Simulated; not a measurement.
# SnAu: a relaxation

Aim: relax the cell and atoms of SnAu.

Method: DFT r2SCAN, scalar-relativistic, plane waves, PAW.

1 further run of the same task is left out (set aside as unsound or not needed).

**The experiment to reproduce.**

Structure determination on bulk crystals gives $a = 4.322$ Å and $c = 5.523$ Å, values quoted from earlier work [1].

Core-level photoemission with Al K$\alpha$ radiation was applied to a layer about 11 nm thick, made by depositing tin on Au(111) at room temperature, with a Au:Sn ratio of 0.9. Line-shape fits place Sn $4d_{5/2}$ at $24.18 \pm 0.05$ eV below the Fermi level, deeper than in tin metal, and Au $4f_{7/2}$ at 84.87 eV; the gold fit also has a second component at lower binding energy [1]. Screening of the core hole lowers such energies relative to a frozen-orbital calculation.

For an interdiffused 5 nm Au/Sn bilayer on Si(100), Sn $3d_{5/2}$ lies at 485.0 eV, which the source reads as a shift of 1.0 eV from metallic tin and as confirming a bimetallic compound [2]. The same value is given for the AuSn and AuSn$_2$ samples, and tin metal is usually placed close to this energy too, so this line alone is weak evidence of alloying and does not identify the phase.

Valence-band photoemission from thick AuSn layers on Au(111), where the substrate signal is almost fully suppressed, shows Au $5d$ peaks at 4.9 and 7 eV below the Fermi level, with a shoulder at 5.9 eV between them [1]. A weaker peak at 1.3 eV, which grows with tin deposition, is assigned with the help of a calculation to hybridised Au $5d$ and Sn $5p$ states [1]. These are maxima of a spectrum weighted by photoemission cross-sections, not energies of single bands.

Sources

[1] "Electronic structure of Au-Sn compounds grown on Au(111)" (2019, arXiv:1911.10002)
[2] "Microstructure and Optical Properties of Nanostructural Thin Films Fabricated through Oxidation of Au–Sn Intermetallic Compounds" (2021, doi:10.3390/ma14144034)

The values used for the comparison:

“Electronic structure of Au-Sn compounds grown on Au(111)”, 2019, arxiv:1911.10002 quotes, for a bulk crystal of SnAu: lattice constant a 4.322 Å; lattice constant c 5.523 Å.

How close the calculation comes is told below.

## 1. The system as given

It takes space group P6_3/mmc (No. 194, hexagonal). The conventional cell has a = 4.361 Å, b = 4.361 Å, c = 5.594 Å, α = 90.00°, β = 90.00°, γ = 120.00°. Sn (site symmetry -6m2) has 6 Au at 2.88 Å as nearest neighbours. Au (site symmetry -3m) is surrounded by 2 Au at 2.80 Å and 6 Sn at 2.88 Å.

As a file:

```
CELL_PARAMETERS angstrom
4.36103 0.00000 0.00000
-2.18051 3.77676 0.00000
0.00000 0.00000 5.59400
ATOMIC_POSITIONS crystal
Sn 0.66667 0.33333 0.75000
Sn 0.33333 0.66667 0.25000
Au 0.00000 0.00000 0.50000
Au 0.00000 0.00000 0.00000
```

The structure comes from the Materials Project (structure only).

## 2. A first look at the start

Contents of input.yaml:

```yaml
crystal:
  lattice:
    - [4.3610265769, 0.0, 0.0]
    - [-2.1805132884, 3.7767598022, 0.0]
    - [0.0, 0.0, 5.59400424]
  atoms:
    - { symbol: Sn, position: [0.66666667, 0.33333333, 0.75] }
    - { symbol: Sn, position: [0.33333333, 0.66666667, 0.25] }
    - { symbol: Au, position: [0.0, 0.0, 0.5] }
    - { symbol: Au, position: [0.0, 0.0, 0.0] }
basis:
  ecutwfc: 500
kpoints:
  mp_grid: { grid: [6, 6, 4] }
hamiltonian:
  xc: r2scan
scf:
  occupations: { method: gaussian, width: 0.1 }
output:
  forces: true
  stress: true
  eigenvalues: true
```

Launch:

```sh
> dft run input.yaml --threads 1 --pin off --max-ram 2560MiB --backend cpu --events-out ev --progress --plain --runs-dir out
```

Log:

```text
[... 35 lines left out ...]
SCF 1 converged in 6 iterations: F = -38404.810550 eV  dr2 = 4.97e-8
SCF converged after 6 iterations
Free energy (F): -38404.810550 eV
Harris-Foulkes:  -38404.810550 eV  (|F-HF|=7.89e-8)
Internal energy: -38404.803411 eV  (E = F + TS)
E sigma→0 (E₀):  -38404.806980 eV
Entropy (-TS):   -0.007139 eV (-1.785 meV/atom)
Fermi energy:    13.942524 eV
--- Per-component energies (eV) ---
  E_band       = -828.699574
  E_kinetic    = 1582.271993
  E_local      = -6399.768830  (includes V_loc(G=0)·N_el)
  E_nonlocal   = 82.096754
  E_hartree    = 3076.721947
  E_xc         = -1186.207431
  E_vxc        = -825.016767  (∫ρ·V_xc dr)
  E_paw        = -27780.297022  (= ΣΔE_a)
  E_vpaw       = -1477.859742  (= ΣTr[D̂ρ^β])
  E_aug_tail   = 0.001495  (compensation charges beyond the density's cutoff)
  E_vtau       = 56.136169  (kinetic-family band-sum trace: ∫τ·v_τ [+ j·A + Jᵃ·Aᵃ] dr)
  E_ewald      = -7780.740310
  E_core_change = 1.117992  (= ΣΔE_core)
  E_smearing   = -0.007139  (= −TS)
  E_closure    = 0.000000  (closes the sum)
  Σ components = -38404.810550   (vs F -38404.810550, Δ=0.00e0)
--- Forces (eV/Å), atoms counted from 1 ---
  atom   1  Sn     0.00000000    -0.00000000     0.00000000
  atom   2  Sn    -0.00000000     0.00000000     0.00000000
  atom   3  Au     0.00000000     0.00000000     0.00000000
  atom   4  Au    -0.00000000     0.00000000     0.00000000
  max |Σ_I F_I| component: 9.25e-18 eV/Å
--- Stress (GPa, compression-positive) ---
       -0.492042      -0.000000       0.000000
        0.000000      -0.492042       0.000000
        0.000000       0.000000       0.496818
  P = ⅓ Tr σ = -0.1624 GPa (-1.624 kbar)
--- Band table (eV; the first three rows and the last of 21) ---
  k-point 0: bands = ["-94.5748", "-94.5676", "-45.5161", "-45.4094", "-45.4094", "-45.3931", "-45.3931", "-45.3368", "-8.4793", "-8.4793", "-8.4651", "-8.4651", "-8.4587", "-8.4587", "-8.4394", "-8.4246", "-8.4178", "-8.4178", "2.6902", "7.0648", "7.3180", "7.4786", "7.4786", "7.5084", "8.3204", "8.3204", "8.9668", "8.9668", "9.9191", "9.9191", "12.8642", "14.8101", "14.8101", "17.0538", "17.1117", "17.3287", "17.3287", "18.1713", "20.1336"]
  k-point 1: bands = ["-94.5737", "-94.5686", "-45.4900", "-45.4070", "-45.4070", "-45.3955", "-45.3955", "-45.3633", "-8.4778", "-8.4778", "-8.4675", "-8.4675", "-8.4522", "-8.4522", "-8.4370", "-8.4265", "-8.4235", "-8.4235", "3.0391", "5.5681", "7.4506", "7.6956", "7.6956", "8.4646", "8.4646", "8.7739", "8.7739", "8.8167", "9.5173", "9.5173", "12.7708", "15.4073", "15.4073", "15.9888", "17.1919", "17.1919", "17.8359", "18.3812", "19.9493"]
  k-point 2: bands = ["-94.5712", "-94.5712", "-45.4269", "-45.4269", "-45.4012", "-45.4012", "-45.4012", "-45.4012", "-8.4730", "-8.4730", "-8.4730", "-8.4730", "-8.4376", "-8.4376", "-8.4376", "-8.4376", "-8.4315", "-8.4315", "4.0384", "4.0384", "8.2464", "8.2464", "8.2464", "8.2464", "8.4057", "8.4057", "8.8771", "8.8771", "8.8771", "8.8771", "14.0380", "14.0380", "16.5261", "16.5261", "16.5261", "16.5261", "18.7565", "18.7565", "19.9272"]
  k-point 20: bands = ["-94.5712", "-94.5712", "-45.4268", "-45.4268", "-45.4017", "-45.4017", "-45.4016", "-45.4016", "-8.4600", "-8.4600", "-8.4551", "-8.4551", "-8.4543", "-8.4543", "-8.4522", "-8.4522", "-8.4135", "-8.4135", "5.5730", "5.5730", "8.0171", "8.0171", "8.2356", "8.2356", "8.5336", "8.5336", "8.9631", "8.9631", "9.0304", "9.0304", "10.5030", "10.5030", "11.5829", "11.5829", "19.0339", "19.0339", "20.0412", "20.0412", "21.0635"]
```

Wall time 24 s (1 thread of AMD EPYC, shared host); peak memory 0.64 GiB.

The probe gives pressure -0.2 GPa, largest force 0.00 eV/Å, gap on this mesh none (metal). The gap decides the next run's mesh: 12×12×8 points.

## 3. Full relaxation

input.yaml: that of step 2 with these lines changed.

```diff
@@ -13,3 +13,3 @@
 kpoints:
-  mp_grid: { grid: [6, 6, 4] }
+  mp_grid: { grid: [12, 12, 8] }
 hamiltonian:
@@ -22 +22,10 @@
   eigenvalues: true
+  write_density: true
+  write_potential: true
+  elf: true
+  volumetric_format: npy
+relax:
+  adjacent_minimum: "off"
+  f_tol: 0.005
+  max_steps: 80
+  cell: { stress_tol: 0.05 }
```

Launch:

```sh
> dft run input.yaml --threads 1 --pin off --max-ram 2560MiB --backend cpu --events-out ev --progress --plain --runs-dir out
```

Log:

```text
Warning: RAYON_NUM_THREADS=1 ignored (pool sized by the plan → 1); use --threads N
Engine: dft, x86_64-unknown-linux-gnu
Pseudopotentials: kind: paw
Pseudopotential: Sn, paw, valence charge 14, recommended cutoff 500 eV (meta_gga), Sn.paw
Pseudopotential: Au, paw, valence charge 19, recommended cutoff 500 eV (meta_gga), Au.paw
Functional definition: r2SCAN
  parameter k0 = 0.174
  parameter k1 = 0.065
  parameter a1 = 4.9479
  exchange = r2scan_x(k0 = k0, k1 = k1, a1 = a1)
  correlation = r2scan_c
Crystal: 4 atoms, lattice volume = 92.136 Å³
Basis set: ecut = 500 eV, 2331 PW (Γ), exchange–correlation on 128×128×180 points (64 copies of the dense FFT grid, shifted against one another)
Bands: 40, of which v1, the nominal top of the filled ones, is band 33 counted from 1 (32 counted from 0)
Symmetry: 24 space group operations
Space group: P63/mmc (ITA 194), of the structure as read, at distance tolerance 4.5e-5 Å
k-points: 95 of 1152
Non-local potential: Sn, projectors of the file, l = 0: 2, l = 1: 2, l = 2: 2, l = 3: 2
Non-local potential: Au, projectors of the file, l = 0: 3, l = 1: 2, l = 2: 2, l = 3: 1
PAW form: soft (Blöchl's): semilocal exchange-correlation on the pseudo side does not see the compensation charge
PAW frozen core: Sn, regenerated for the run's functional (the file was generated under x = pbe(κ = 0.804, μ = 0.2195149727645171), c = pbe(β = 0.06672455060314922))
PAW frozen core: Au, regenerated for the run's functional (the file was generated under x = pbe(κ = 0.804, μ = 0.2195149727645171), c = pbe(β = 0.06672455060314922))
PAW one-centre angular grid: Sn, 590 points (default); XC on 249 of its mesh's 2787 points in the sphere
PAW one-centre angular grid: Au, 590 points (default); XC on 160 Gauss nodes
Initial density: superposition of atomic densities (neutral atoms: chi_scale 0, normalization atom), corrected by the library's trained network
Initial wavefunctions: pseudopotential atomic-orbital guess
Functional: x = r2scan, c = r2scan; τ floored in thin density (d = 2e-4 eV/Å³)
SCF iter   1: F=—  HF=-38404.816700 eV  |F-HF|=—  |Δ(HF+E_count)|=         —  Δρ=8.93e-3  dr2=9.24e-2  dr2_τ=2.12e-2  ethr=1.77e-3  ⟨swp⟩=6.9  Hψ=15526  notcnv=0  defer=18
preconditioner: auto → LDOS  [metal: Δε(μ)=0.021 eV  Ē_g=16.320 eV  σ=0.100 eV  W_gap=0.12  n_scr=22 (ndim 8)  ℏωp=27.4 eV  f_vac=0.026  D(μ)=1.18/eV (n_scr^D=2)  β→1.0]
SCF iter   2: F=—  HF=-38404.844614 eV  |F-HF|=—  |Δ(HF+E_count)|=   2.79e-2  Δρ=9.83e-3  dr2=9.57e-2  dr2_τ=1.51e-2  ethr=1.40e-4  ⟨swp⟩=2.0  Hψ=8065  notcnv=0  defer=196
SCF iter   3: F=—  HF=-38404.819878 eV  |F-HF|=—  |Δ(HF+E_count)|=   2.47e-2  Δρ=7.17e-4  dr2=5.23e-4  dr2_τ=6.67e-5  ethr=1.40e-4  ⟨swp⟩=2.1  Hψ=6176  notcnv=0  defer=196
SCF iter   4: F=—  HF=-38404.819886 eV  |F-HF|=—  |Δ(HF+E_count)|=   8.11e-6  Δρ=1.34e-4  dr2=1.04e-5  dr2_τ=6.63e-7  ethr=7.93e-7  ⟨swp⟩=2.0  Hψ=6603  notcnv=0  defer=196
SCF iter   5: F=—  HF=-38404.819891 eV  |F-HF|=—  |Δ(HF+E_count)|=   5.48e-6  Δρ=6.54e-5  dr2=3.73e-6  dr2_τ=1.26e-7  ethr=1.58e-8  ⟨swp⟩=2.0  Hψ=6552  notcnv=0  defer=196
SCF iter   6: F=-38404.819889 eV  HF=-38404.819889 eV  |F-HF|=7.36e-9  |Δ(HF+E_count)|=   1.92e-6  Δρ=8.22e-6  dr2=3.99e-8  dr2_τ=5.82e-9  ethr=1.52e-10  ⟨swp⟩=12.9  Hψ=31358  notcnv=0
SCF 1 converged in 6 iterations: F = -38404.819889 eV  dr2 = 3.99e-8
relax step   1: F+E_penalty+E_count = -38404.81988937 eV  Δ(F+E_penalty+E_count) = +0.000e0 eV  max|allowed force component| = 2.082e-17 eV/Å  Δτ_max = 0.0000 Å  P = -0.008 GPa  Ω = 92.136 Å³  (6 SCF iters, dr2 threshold 1.00e-7 eV, accepted)
Crystal: 4 atoms, lattice volume = 92.108 Å³
Basis set: ecut = 500 eV, 2319 PW (Γ), exchange–correlation on 128×128×180 points (64 copies of the dense FFT grid, shifted against one another)
Initial density: handed on by an earlier stage of this run
Initial wavefunctions: those handed on with the density
iter 1 solved again at ethr=8.13e-8 eV; its pass at ethr=3.10e-3 eV (dr2=5.36e-5 eV) is discarded
SCF iter   1: F=—  HF=-38404.819017 eV  |F-HF|=—  |Δ(HF+E_count)|=         —  Δρ=1.96e-4  dr2=1.76e-5  dr2_τ=1.01e-3  ethr=8.13e-8  ⟨swp⟩=3.0  Hψ=18592  notcnv=0
preconditioner: auto → LDOS  [metal: Δε(μ)=0.005 eV  Ē_g=16.269 eV  σ=0.100 eV  W_gap=0.03  n_scr=22 (ndim 8)  ℏωp=27.4 eV  f_vac=0.026  D(μ)=1.31/eV (n_scr^D=2)  β→1.0]
SCF iter   2: F=—  HF=-38404.820111 eV  |F-HF|=—  |Δ(HF+E_count)|=   1.09e-3  Δρ=1.25e-4  dr2=1.28e-5  dr2_τ=7.01e-7  ethr=2.67e-8  ⟨swp⟩=3.0  Hψ=8182  notcnv=0
SCF iter   3: F=—  HF=-38404.820112 eV  |F-HF|=—  |Δ(HF+E_count)|=   2.97e-7  Δρ=5.00e-5  dr2=1.64e-6  dr2_τ=8.40e-8  ethr=1.94e-8  ⟨swp⟩=2.4  Hψ=5639  notcnv=0
SCF iter   4: F=—  HF=-38404.820113 eV  |F-HF|=—  |Δ(HF+E_count)|=   8.83e-7  Δρ=2.51e-5  dr2=5.61e-7  dr2_τ=1.13e-7  ethr=2.48e-9  ⟨swp⟩=2.0  Hψ=6738  notcnv=0
SCF iter   5: F=-38404.820112 eV  HF=-38404.820112 eV  |F-HF|=1.83e-9  |Δ(HF+E_count)|=   1.33e-7  Δρ=4.05e-6  dr2=1.26e-8  dr2_τ=1.38e-9  ethr=1.38e-10  ⟨swp⟩=6.8  Hψ=25213  notcnv=0
SCF 2 converged in 5 iterations: F = -38404.820112 eV  dr2 = 1.26e-8
relax step   2: F+E_penalty+E_count = -38404.82011246 eV  Δ(F+E_penalty+E_count) = -2.231e-4 eV  max|allowed force component| = 3.123e-17 eV/Å  Δτ_max = 0.0000 Å  P = -0.005 GPa  Ω = 92.108 Å³  energy of the carried Pulay correction = +5.651e-6 eV  (5 SCF iters, dr2 threshold 9.10e-8 eV, accepted)
Initial wavefunctions: pseudopotential atomic-orbital guess (no wavefunctions were taken with the density)
iter 1 solved again at ethr=3.82e-8 eV; its pass at ethr=3.10e-3 eV (dr2=2.52e-5 eV) is discarded
SCF iter   1: F=—  HF=-38404.819545 eV  |F-HF|=—  |Δ(HF+E_count)|=         —  Δρ=2.75e-4  dr2=1.23e-6  dr2_τ=3.53e-8  ethr=3.82e-8  ⟨swp⟩=4.1  Hψ=26269  notcnv=0
SCF iter   2: F=—  HF=-38404.820102 eV  |F-HF|=—  |Δ(HF+E_count)|=   5.57e-4  Δρ=5.51e-6  dr2=1.30e-8  dr2_τ=1.16e-9  ethr=1.87e-9  ⟨swp⟩=2.0  Hψ=5356  notcnv=0
SCF iter   3: F=—  HF=-38404.820102 eV  |F-HF|=—  |Δ(HF+E_count)|=   4.25e-8  Δρ=1.90e-6  dr2=3.07e-9  dr2_τ=3.61e-10  ethr=1.97e-11  ⟨swp⟩=2.0  Hψ=6667  notcnv=0
SCF iter   4: F=—  HF=-38404.820102 eV  |F-HF|=—  |Δ(HF+E_count)|=   3.04e-9  Δρ=1.33e-6  dr2=1.70e-9  dr2_τ=2.75e-10  ethr=4.65e-12  ⟨swp⟩=2.0  Hψ=6749  notcnv=0
SCF iter   5: F=-38404.820102 eV  HF=-38404.820102 eV  |F-HF|=2.18e-11  |Δ(HF+E_count)|=  6.55e-11  Δρ=1.55e-7  dr2=1.38e-11  dr2_τ=8.43e-13  ethr=1.00e-12  ⟨swp⟩=5.5  Hψ=20436  notcnv=0
SCF 3 converged in 5 iterations: F = -38404.820102 eV  dr2 = 1.38e-11
relax step   3: F+E_penalty+E_count = -38404.82010249 eV  Δ(F+E_penalty+E_count) = +9.972e-6 eV  max|allowed force component| = 3.932e-17 eV/Å  Δτ_max = 0.0000 Å  P = -0.005 GPa  Ω = 92.108 Å³  stress off target by 3.01e-2 GPa  SCF on the basis re-selected at this cell (its energy is not comparable with the rows above)  (5 SCF iters)
basis re-selected at this cell: Δ(F+E_penalty+E_count) = +9.972e-6 eV, ΔP = -0.000 GPa vs the last step (what re-selecting the basis moved, of the pressure what is left beyond the Pulay correction that the steps carried, after the strain that the cell walked since its last selection, with what the two solves' SCF thresholds leave and, on support functions, any second-order correction that the steps lacked; it is no measure of the basis error at this ecutwfc). This SCF's stress stands 3.01e-2 GPa from its target on what of the cell is left free (relax.cell.stress_tol is 5.00e-2 GPa) and its largest allowed force component is 3.93e-17 eV/Å (relax.f_tol is 5.00e-3 eV/Å): within both
SCF converged after 5 iterations
Free energy (F): -38404.820102 eV
Harris-Foulkes:  -38404.820102 eV  (|F-HF|=2.18e-11)
Internal energy: -38404.813561 eV  (E = F + TS)
E sigma→0 (E₀):  -38404.816832 eV
Entropy (-TS):   -0.006541 eV (-1.635 meV/atom)
Fermi energy:    13.931350 eV
--- Per-component energies (eV) ---
  E_band       = -828.118117
  E_kinetic    = 1582.358059
  E_local      = -6394.633702  (includes V_loc(G=0)·N_el)
  E_nonlocal   = 82.143196
  E_hartree    = 3074.313454
  E_xc         = -1186.286238
  E_vxc        = -825.114238  (∫ρ·V_xc dr)
  E_paw        = -27780.168609  (= ΣΔE_a)
  E_vpaw       = -1477.647522  (= ΣTr[D̂ρ^β])
  E_aug_tail   = 0.001478  (compensation charges beyond the density's cutoff)
  E_vtau       = 56.147683  (kinetic-family band-sum trace: ∫τ·v_τ [+ j·A + Jᵃ·Aᵃ] dr)
  E_ewald      = -7783.659192
  E_core_change = 1.117992  (= ΣΔE_core)
  E_smearing   = -0.006541  (= −TS)
  E_closure    = 0.000000  (closes the sum)
  Σ components = -38404.820102   (vs F -38404.820102, Δ=0.00e0)
--- Forces (eV/Å), atoms counted from 1 ---
  atom   1  Sn     0.00000000    -0.00000000     0.00000000
  atom   2  Sn    -0.00000000     0.00000000     0.00000000
  atom   3  Au     0.00000000     0.00000000    -0.00000000
  atom   4  Au     0.00000000     0.00000000     0.00000000
  max |Σ_I F_I| component: 9.25e-18 eV/Å
--- Stress (GPa, compression-positive) ---
        0.008148       0.000000       0.000000
        0.000000       0.008148       0.000000
        0.000000       0.000000      -0.030050
  P = ⅓ Tr σ = -0.0046 GPa (-0.046 kbar)
--- Band table (eV; the first three rows and the last of 95) ---
  k-point 0: bands = ["-94.5570", "-94.5501", "-45.4980", "-45.3921", "-45.3921", "-45.3764", "-45.3764", "-45.3242", "-8.4786", "-8.4786", "-8.4601", "-8.4601", "-8.4536", "-8.4536", "-8.4398", "-8.4256", "-8.4174", "-8.4174", "2.6926", "7.1000", "7.2959", "7.4979", "7.4987", "7.4987", "8.3399", "8.3399", "8.9738", "8.9738", "9.9158", "9.9158", "12.8364", "14.8390", "14.8390", "17.1000", "17.1479", "17.3592", "17.3592", "18.1658", "20.1407", "20.1407"]
  k-point 1: bands = ["-94.5568", "-94.5504", "-45.4914", "-45.3915", "-45.3915", "-45.3770", "-45.3770", "-45.3309", "-8.4779", "-8.4779", "-8.4608", "-8.4608", "-8.4523", "-8.4523", "-8.4392", "-8.4260", "-8.4188", "-8.4188", "2.7801", "6.4568", "7.1974", "7.5537", "7.5537", "8.2585", "8.3761", "8.3761", "8.9253", "8.9253", "9.8026", "9.8026", "12.7601", "15.0024", "15.0024", "16.7716", "17.3293", "17.3293", "17.3442", "18.2501", "20.0844", "20.0844"]
  k-point 2: bands = ["-94.5560", "-94.5511", "-45.4727", "-45.3898", "-45.3898", "-45.3787", "-45.3787", "-45.3499", "-8.4758", "-8.4758", "-8.4627", "-8.4627", "-8.4484", "-8.4484", "-8.4374", "-8.4274", "-8.4229", "-8.4229", "3.0394", "5.5568", "7.4800", "7.7133", "7.7133", "8.4828", "8.4828", "8.7819", "8.7819", "8.8051", "9.5214", "9.5214", "12.7538", "15.4312", "15.4312", "15.9982", "17.2183", "17.2183", "17.8601", "18.4140", "19.9649", "19.9649"]
  k-point 94: bands = ["-94.5536", "-94.5536", "-45.4114", "-45.4114", "-45.3848", "-45.3848", "-45.3846", "-45.3846", "-8.4598", "-8.4598", "-8.4522", "-8.4522", "-8.4495", "-8.4495", "-8.4492", "-8.4492", "-8.4137", "-8.4137", "5.5769", "5.5769", "8.0276", "8.0276", "8.2453", "8.2453", "8.5418", "8.5418", "8.9763", "8.9763", "9.0469", "9.0469", "10.5170", "10.5170", "11.5915", "11.5915", "19.0176", "19.0176", "20.0416", "20.0416", "21.0453", "21.0453"]
--- Relaxed structure (2 steps of the walk, 2 accepted, 1 SCFs on fresh bases) ---
  F+E_penalty+E_count = -38404.82010249 eV   max|allowed force component| = 3.932e-17 eV/Å   (the final SCF, on the basis selected at the relaxed cell)
  cell:  # Å, volume = 92.1082 Å³
    - [4.354184869884455, -2.8822228607892115e-11, 0.0]
    - [-2.177092434917267, 3.7708347101081903, 0.0]
    - [0.0, 0.0, 5.60988765437967]
  atoms:
    - { symbol: Sn, position: [0.6666666666666667, 0.3333333333333333, 0.75] }
    - { symbol: Sn, position: [0.33333333333333337, 0.6666666666666666, 0.25] }
    - { symbol: Au, position: [-5.866608823395654e-35, 6.639874949417703e-37, 0.5] }
    - { symbol: Au, position: [-5.939170726315657e-35, 1.3279749862407825e-37, -7.172597443020067e-36] }
```

It took 5.3 min on 1 thread of AMD EPYC, shared host; peak memory 0.84 GiB.

Step by step:

| step | E - E(step 1) (eV/cell) | largest force component (eV/Å) | pressure (GPa) | volume (Å³) |
| --- | --- | --- | --- | --- |
| 1 | 0.0000 | 0.0000 | -0.01 | 92.14 |
| 2 | -0.0002 | 0.0000 | 0.00 | 92.11 |
| 3 | -0.0002 | 0.0000 | 0.00 | 92.11 |

Step 1 is the start. Step 3 repeats the geometry before it on a plane-wave basis chosen anew for that cell, so its energy need not be comparable with the rows above.

|  | before | after | change |
| --- | --- | --- | --- |
| a (Å) | 4.361 | 4.354 | -0.2 % |
| b (Å) | 4.361 | 4.354 | -0.2 % |
| c (Å) | 5.594 | 5.610 | +0.3 % |
| volume (Å³/atom) | 23.03 | 23.03 | 0.0 % |
| shortest distance (Å) | 2.797 | 2.805 | +0.3 % |
| space group (0.01 Å) | P6_3/mmc | P6_3/mmc | same |

The run keeps the 24 symmetry operations of the start, so it could not have lowered the symmetry.

Density in a lattice plane of the grid's cell (edges 4.35 and 5.61 Å, at 0.000 of the third edge), which holds Au.

Ten even steps from ' ' (0.09 e/Å³) to '@' (15.02 e/Å³):
```
##**==..                      ..==**
==--::                          ::--
....                              ..
                                    
                                    
                                    
....                              ..
==--::                          ::--
##**==..                      ..==**
@@%%++::                      ::++%%
##**==..                      ..==**
==--::                          ::--
....                              ..
                                    
                                    
                                    
....                              ..
==--::                          ::--
##**==..                      ..==**
@@%%++::                      ::++%%
```
Columns run along the first of these edges and rows up along the second, over one cell in 18 and 20 even steps from the bottom left corner. Atoms in the plane (fractional): Au at (1.00, 0.50), Au at (1.00, 1.00).

ELF in the same plane.

Values, 12 rows by 10 columns:
```
0.60 0.54 0.37 0.29 0.27 0.26 0.27 0.29 0.37 0.54
0.36 0.31 0.27 0.29 0.30 0.30 0.30 0.29 0.27 0.31
0.24 0.25 0.26 0.30 0.30 0.29 0.30 0.30 0.26 0.25
0.36 0.32 0.27 0.29 0.30 0.30 0.30 0.29 0.27 0.32
0.60 0.54 0.37 0.29 0.27 0.26 0.27 0.29 0.37 0.54
0.78 0.60 0.43 0.29 0.24 0.20 0.24 0.29 0.43 0.60
0.60 0.54 0.37 0.29 0.27 0.26 0.27 0.29 0.37 0.54
0.36 0.32 0.27 0.29 0.30 0.30 0.30 0.29 0.27 0.32
0.24 0.25 0.26 0.30 0.30 0.29 0.30 0.30 0.26 0.25
0.36 0.31 0.27 0.29 0.30 0.30 0.30 0.29 0.27 0.31
0.60 0.54 0.37 0.29 0.27 0.26 0.27 0.29 0.37 0.54
0.80 0.61 0.43 0.29 0.24 0.20 0.24 0.29 0.43 0.61
```
Columns run along the first of these edges and rows up along the second, over one cell in 10 and 12 even steps from the bottom left corner. Atoms in the plane (fractional): Au at (1.00, 0.50), Au at (1.00, 1.00).

Both are smooth fields of the valence electrons: close to the nuclei they are not physical.

(Continued in part 2 of 2.)
